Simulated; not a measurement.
# C₄H₁₂ClGaN₂: single points with varied inputs, part 2 of 2

Gaussian basis; the settings change from run to run. Earlier steps stand in the parts before.

## 8. r2SCAN0/cc-pVTZ-DK

Options: D4 dispersion, high accuracy, the search for lower states set to off.

File in.yaml:

```yaml
crystal:
  periodic: [false, false, false]
  atoms:
    - {symbol: C, position_ang: [0.378356, -1.947126, 1.087005]}
    - {symbol: N, position_ang: [0.670449, -1.467611, -0.238517]}
    - {symbol: C, position_ang: [1.478229, -2.381093, -1.006529]}
    - {symbol: Ga, position_ang: [0.100393, 0.114226, -0.909484]}
    - {symbol: Cl, position_ang: [0.344368, 0.378603, -3.031126]}
    - {symbol: N, position_ang: [-0.649031, 1.501673, -0.020254]}
    - {symbol: C, position_ang: [-0.674154, 1.637471, 1.412641]}
    - {symbol: C, position_ang: [-1.289938, 2.596047, -0.704642]}
    - {symbol: H, position_ang: [-0.314860, -1.284993, 1.608019]}
    - {symbol: H, position_ang: [1.285942, -2.038369, 1.702536]}
    - {symbol: H, position_ang: [-0.088942, -2.941903, 1.049847]}
    - {symbol: H, position_ang: [0.989919, -3.361969, -1.098371]}
    - {symbol: H, position_ang: [1.649037, -1.998010, -2.013601]}
    - {symbol: H, position_ang: [2.458489, -2.546300, -0.535891]}
    - {symbol: H, position_ang: [-1.698539, 1.601921, 1.812995]}
    - {symbol: H, position_ang: [-0.238471, 2.598298, 1.722990]}
    - {symbol: H, position_ang: [-0.096611, 0.849933, 1.899106]}
    - {symbol: H, position_ang: [-0.821125, 3.556021, -0.444527]}
    - {symbol: H, position_ang: [-1.220474, 2.473279, -1.786411]}
    - {symbol: H, position_ang: [-2.354838, 2.669401, -0.439484]}
basis:
  gaussian: {orbitals: cc-pVTZ-DK}
hamiltonian: {xc: {name: r2SCAN0}, dispersion: d4}
accuracy: high
scf: {lower_state_search: off}
```

The run is started by

```sh
$ dft run in.yaml --threads 4 --pin off --events-out ev --progress --plain --max-ram 46080MiB --backend cuda --devices 0, --max-vram 37GiB
```

Log:

```text
Functional definition: r2SCAN0
  name "r2SCAN0"
  cite "Bursch, Neugebauer, Ehlert & Grimme, J. Chem. Phys. 156, 134105 (2022) doi:10.1063/5.0086040"
  cite "Furness, Kaplan, Ning, Perdew & Sun, J. Phys. Chem. Lett. 11, 8208 (2020) doi:10.1021/acs.jpclett.0c02405"
  cite "Furness, Kaplan, Ning, Perdew & Sun, J. Phys. Chem. Lett. 11, 9248 (2020) doi:10.1021/acs.jpclett.0c03077"
  parent r2scan
  parameter a = 0.25
  parameter k0 = 0.174
  parameter k1 = 0.065
  parameter a1 = 4.9479
  exchange = (1 - a)*r2scan_x(k0 = k0, k1 = k1, a1 = a1) + a*exact_x
  correlation = r2scan_c
these checks for a lower state are left out or cut short: stability, starts, cluster_reference, orbital_swaps, neighbouring_geometries, increment
7880 factors; integrals over basis functions are off by at most 8.4e-8 eV
mean field evaluation 1: about -72766.3339 eV, gradient 8.3e1 eV
mean field evaluation 2: about -72750.0888 eV, gradient 1.2e2 eV
mean field evaluation 4: about -72781.0951 eV, gradient 4.7e0 eV
mean field evaluation 8: about -72781.3781 eV, gradient 3.4e-1 eV
mean field evaluation 16: about -72781.3783 eV, gradient 5.8e-5 eV
mean field -72781.37826779 eV, -2674.6663183514 hartree, gradient 2.3e-8 eV, S^2 0.000000; 0 other end points of the search recorded, 0 dependent functions left out
reference -72781.37826880 eV, -2674.6663183884 hartree; 49, 49 occupied and 376, 376 virtual orbitals, 7880 factors
Total energy: -72781.54924913 eV, -2674.6726017996 hartree
Relativity: scalar
Checks for a lower state left out: stability, starts, cluster_reference, orbital_swaps, neighbouring_geometries, increment
```

Run time: 19 s. Hardware: 1 × H100 (card shared with other runs) with 4 threads of AMD EPYC 7R13, shared host; peak host memory 1.9 GiB.

## 9. revPBE0/def2-mTZVPP

Options: density fitting with cc-pVTZ-jkfit.

Edit in.yaml of step 8 so:

```diff
@@ -24,5 +24,4 @@
 basis:
-  gaussian: {orbitals: cc-pVTZ-DK}
-hamiltonian: {xc: {name: r2SCAN0}, dispersion: d4}
-accuracy: high
-scf: {lower_state_search: off}
+  gaussian: {orbitals: def2-mTZVPP, fitting: {mean_field: cc-pVTZ-jkfit}}
+hamiltonian: {xc: {name: revPBE0}}
+output: {forces: true}
```

The run is started by

```sh
$ dft run in.yaml --threads 4 --pin off --events-out ev --progress --plain --max-ram 46080MiB --backend cpu
```

Log:

```text
Functional definition: revPBE0
  name "revPBE0"
  cite "Zhang & Yang, Phys. Rev. Lett. 80, 890 (1998) doi:10.1103/PhysRevLett.80.890"
  cite "Adamo & Barone, J. Chem. Phys. 110, 6158 (1999) doi:10.1063/1.478522"
  cite "Perdew, Burke & Ernzerhof, Phys. Rev. Lett. 77, 3865 (1996) doi:10.1103/PhysRevLett.77.3865"
  parameter a = 0.25
  parameter kappa = 1.245
  parameter beta = 0.06672455060314922
  exchange = (1 - a)*pbe_x(kappa = kappa, mu = beta*pi^2/3) + a*exact_x
  correlation = pbe_c(beta = beta)
1162 factors; integrals over basis functions are off by at most 2.0e-1 eV
mean field evaluation 1: about -72203.8458 eV, gradient 8.8e1 eV
mean field evaluation 2: about -72177.7387 eV, gradient 1.4e2 eV
mean field evaluation 4: about -72219.9054 eV, gradient 6.2e0 eV
mean field evaluation 8: about -72219.9759 eV, gradient 1.5e-1 eV
mean field evaluation 16: about -72219.9759 eV, gradient 3.8e-5 eV
mean field -72219.97589294 eV, -2654.0351616076 hartree, gradient 3.8e-5 eV, S^2 0.000000; 0 other end points of the search recorded, 0 dependent functions left out
the calculation of the forces begins
reference -72219.97593925 eV, -2654.0351633094 hartree; 49, 49 occupied and 198, 198 virtual orbitals, 1162 factors
Total energy: -72219.97593925 eV, -2654.0351633094 hartree
Atom 0 at     0.378356    -1.947126     1.087005 Å, force    -0.029806    -0.104053     0.193394 eV/Å
Atom 1 at     0.670449    -1.467611    -0.238517 Å, force    -0.003153    -0.004461    -0.003575 eV/Å
Atom 2 at     1.478229    -2.381093    -1.006529 Å, force     0.127591    -0.159188    -0.090128 eV/Å
Atom 3 at     0.100393     0.114226    -0.909484 Å, force    -0.007684    -0.008326     0.067005 eV/Å
Atom 4 at     0.344368     0.378603    -3.031126 Å, force     0.039759     0.043085    -0.345825 eV/Å
Atom 5 at    -0.649031     1.501673    -0.020254 Å, force     0.003781     0.005117    -0.001642 eV/Å
Atom 6 at    -0.674154     1.637471     1.412641 Å, force    -0.017086     0.053246     0.214401 eV/Å
Atom 7 at    -1.289938     2.596047    -0.704642 Å, force    -0.108594     0.179713    -0.075036 eV/Å
Atom 8 at    -0.314860    -1.284993     1.608019 Å, force    -0.015998    -0.010791     0.016953 eV/Å
Atom 9 at     1.285942    -2.038369     1.702536 Å, force     0.017091    -0.000362     0.025977 eV/Å
Atom 10 at    -0.088942    -2.941903     1.049847 Å, force    -0.020517    -0.022700     0.013123 eV/Å
Atom 11 at     0.989919    -3.361969    -1.098371 Å, force    -0.005265    -0.028639    -0.017830 eV/Å
Atom 12 at     1.649037    -1.998010    -2.013601 Å, force     0.013367    -0.005972    -0.023309 eV/Å
Atom 13 at     2.458489    -2.546300    -0.535891 Å, force     0.033393    -0.007005    -0.000509 eV/Å
Atom 14 at    -1.698539     1.601921     1.812995 Å, force    -0.022548    -0.005468     0.020820 eV/Å
Atom 15 at    -0.238471     2.598298     1.722990 Å, force     0.016449     0.018303     0.022484 eV/Å
Atom 16 at    -0.096611     0.849933     1.899106 Å, force     0.011530     0.005843     0.022215 eV/Å
Atom 17 at    -0.821125     3.556021    -0.444527 Å, force     0.008328     0.031979    -0.008722 eV/Å
Atom 18 at    -1.220474     2.473279    -1.786411 Å, force    -0.007983     0.011815    -0.023564 eV/Å
Atom 19 at    -2.354838     2.669401    -0.439484 Å, force    -0.032654     0.007864    -0.006231 eV/Å
Dipole moment:    -0.062375    -0.067577     0.542214 e Å
```

Run time: 6.5 s. Hardware: 4 threads of AMD EPYC 7R13, shared host.

Largest force 0.351 eV/Å, dipole 2.64 D.

## 10. PBE-QIDH/aug-cc-pVDZ

Edit in.yaml of step 9 so:

```diff
@@ -24,4 +24,3 @@
 basis:
-  gaussian: {orbitals: def2-mTZVPP, fitting: {mean_field: cc-pVTZ-jkfit}}
-hamiltonian: {xc: {name: revPBE0}}
-output: {forces: true}
+  gaussian: {orbitals: aug-cc-pVDZ}
+hamiltonian: {xc: {name: PBE-QIDH}}
```

The run is started by

```sh
$ dft run in.yaml --threads 4 --pin off --events-out ev --progress --plain --max-ram 46080MiB --backend cuda --devices 0, --max-vram 37GiB
```

Log:

```text
Functional definition: PBE-QIDH
  name "PBE-QIDH"
  cite "Brémond, Sancho-García, Pérez-Jiménez & Adamo, J. Chem. Phys. 141, 031101 (2014) doi:10.1063/1.4890314"
  cite "Perdew, Burke & Ernzerhof, Phys. Rev. Lett. 77, 3865 (1996) doi:10.1103/PhysRevLett.77.3865"
  parameter a = 3^(-1/3)
  parameter c = 1/3
  exchange = (1 - a)*pbe_x + a*exact_x
  correlation = (1 - c)*pbe_c + c*(mp2_os + mp2_ss)
3091 factors; integrals over basis functions are off by at most 8.6e-4 eV
mean field evaluation 1: about -72168.7593 eV, gradient 6.5e1 eV
mean field evaluation 2: about -72168.8043 eV, gradient 6.5e1 eV
mean field evaluation 4: about -72178.7581 eV, gradient 7.3e0 eV
mean field evaluation 8: about -72178.8804 eV, gradient 3.4e-1 eV
mean field evaluation 16: about -72178.8808 eV, gradient 5.7e-5 eV
mean field -72178.88078612 eV, -2652.5249442873 hartree, gradient 3.9e-6 eV, S^2 0.000000; 0 other end points of the search recorded, 0 dependent functions left out
20 core orbitals not correlated: weight in the atoms' cores, before any rotation towards them, 1.000 or more for the frozen orbitals, at most 0.000 for the correlated occupied ones
reference -72178.88081963 eV, -2652.5249455189 hartree; 29, 29 occupied and 260, 260 virtual orbitals, 3091 factors
second order -37.30598884 eV of doubles, -0.00000000 eV of singles
Total energy: -72191.31614925 eV, -2652.9819354533 hartree
```

Wall time 6 s (1 × H100 (card shared with other runs) with 4 threads of AMD EPYC 7R13, shared host); peak host memory 1.9 GiB.

## 11. All runs side by side

```
               level  charge  multiplicity               geometry  functions  energy (eV)   time
        BLYP/cc-pVDZ      -1             2                relaxed        189   -72221.278   17 s
  r2SCAN/aug-cc-pVDZ       0             1                relaxed        309   -72220.948  3.7 s
       revPBE0/6-31G       0             3                relaxed        120   -72201.580   30 s
  B97M-V/aug-pcseg-2       0             1  relaxed, point charge        661   -72666.179  7.5 s
           PBE/6-31G      -1             2                relaxed        120   -72190.566   13 s
     BLYP/def2-TZVPP      -1             2  relaxed, point charge        444   -72228.922   15 s
  r2SCAN0/cc-pVTZ-DK       0             1                relaxed        425   -72781.549   19 s
 revPBE0/def2-mTZVPP       0             1                relaxed        247   -72219.976  6.5 s
PBE-QIDH/aug-cc-pVDZ       0             1                relaxed        309   -72191.316    6 s
```

## 12. Outcome

This closing draws on all 2 parts.

```
                                         quantity                      value
                                             runs                          9
                                         quickest  r2SCAN/aug-cc-pVDZ, 3.7 s
                                          slowest        revPBE0/6-31G, 30 s
spread of total energies, same state and geometry                   590.2 eV
                  dipole, same state and geometry             2.61 to 2.64 D
```

In words: Run time spans a factor of 8, from r2SCAN/aug-cc-pVDZ to revPBE0/6-31G. The jobs differ in tasks and options as well as level. Total energies at one charge and spin differ by 590 eV between levels, so only differences within one level mean anything. Some of these runs are scalar-relativistic and others not, which shifts the totals of all-electron atoms past neon by several eV an atom and more; core potentials, where a basis has them, take the core out of the total altogether. At the PBE0-D4/def2-TZVP geometry and in the same state, the sound runs without point charges leave forces up to 0.35 eV/Å (revPBE0/def2-mTZVPP).
